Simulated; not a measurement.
## YbH3 under changes of volume

One of the cells (8.839 Å³/atom); the others are scaled copies at fixed shape and fractional positions:

```xyz
4
Lattice="0.0000 2.6050 2.6050 2.6050 0.0000 2.6050 2.6050 2.6050 0.0000" Properties=species:S:1:pos:R:3 pbc="T T T"
Yb    0.0000    0.0000    0.0000
H     2.6050    2.6050    2.6050
H     1.3025    1.3025    1.3025
H     3.9075    3.9075    3.9075
```

The cell comes from a database or a generator and needn't be the stable form of this composition.

| Property | Result |
| --- | --- |
| Program | unnamed code |
| Functional | PBE |
| Potentials or basis | built-in PAW |
| Cutoff | 420 eV (not typed: the program's choice for these potentials) |
| k mesh | 9 × 9 × 9 |
| Occupations | fermi-dirac, width 0.05 eV |
| Spin | collinear spin, ferromagnetic start |
| Starting moments | [1.0, 0.0, 0.0, 0.0] μB |

| volume (Å³/atom) | energy over the lowest point (meV/atom) | pressure (GPa) |
| --- | --- | --- |
| 8.308 | 0.00 | -1.0 |
| 8.485 | 2.09 | -2.6 |
| 8.662 | 5.86 | -4.1 |
| 8.839 | 11.13 | -5.4 |
| 9.015 | 17.76 | -6.5 |
| 9.192 | ? | ? |
| 9.369 | 34.56 | -8.5 |

What does the run at 9.192 Å³/atom give?

Energy over the lowest point 25.61 meV/atom; pressure -7.6 GPa.

Worked out: A Birch-Murnaghan fit of order 3 (a polynomial in V^(-2/3)) to the other rows has its minimum at 8.20 Å³/atom, just outside them, with B0 = V·E''(V) = 84 GPa and B' = 4.1. It gives 25.61 meV/atom at 9.192 Å³/atom, against the run's 25.61, and -dE/dV = -7.6 GPa, against -7.6.

Energies are extrapolated to zero smearing.

Caveats: without U or exact exchange the f levels are misplaced, which can close gaps and shift moments and volumes.

Cost: 7 timed runs behind this (PBE single point; inputs of 4 atoms) needed 2.3 to 3.5 s of wall time each (median 2.6 s), on 2 threads of Arm Neoverse V2. Launch command: `dft run input.yaml --threads 2 --pin off --max-ram 5120MiB --backend cpu --events-out ev --progress --plain --runs-dir out`. The hosts were shared, so the times are rough. The program was a development build.
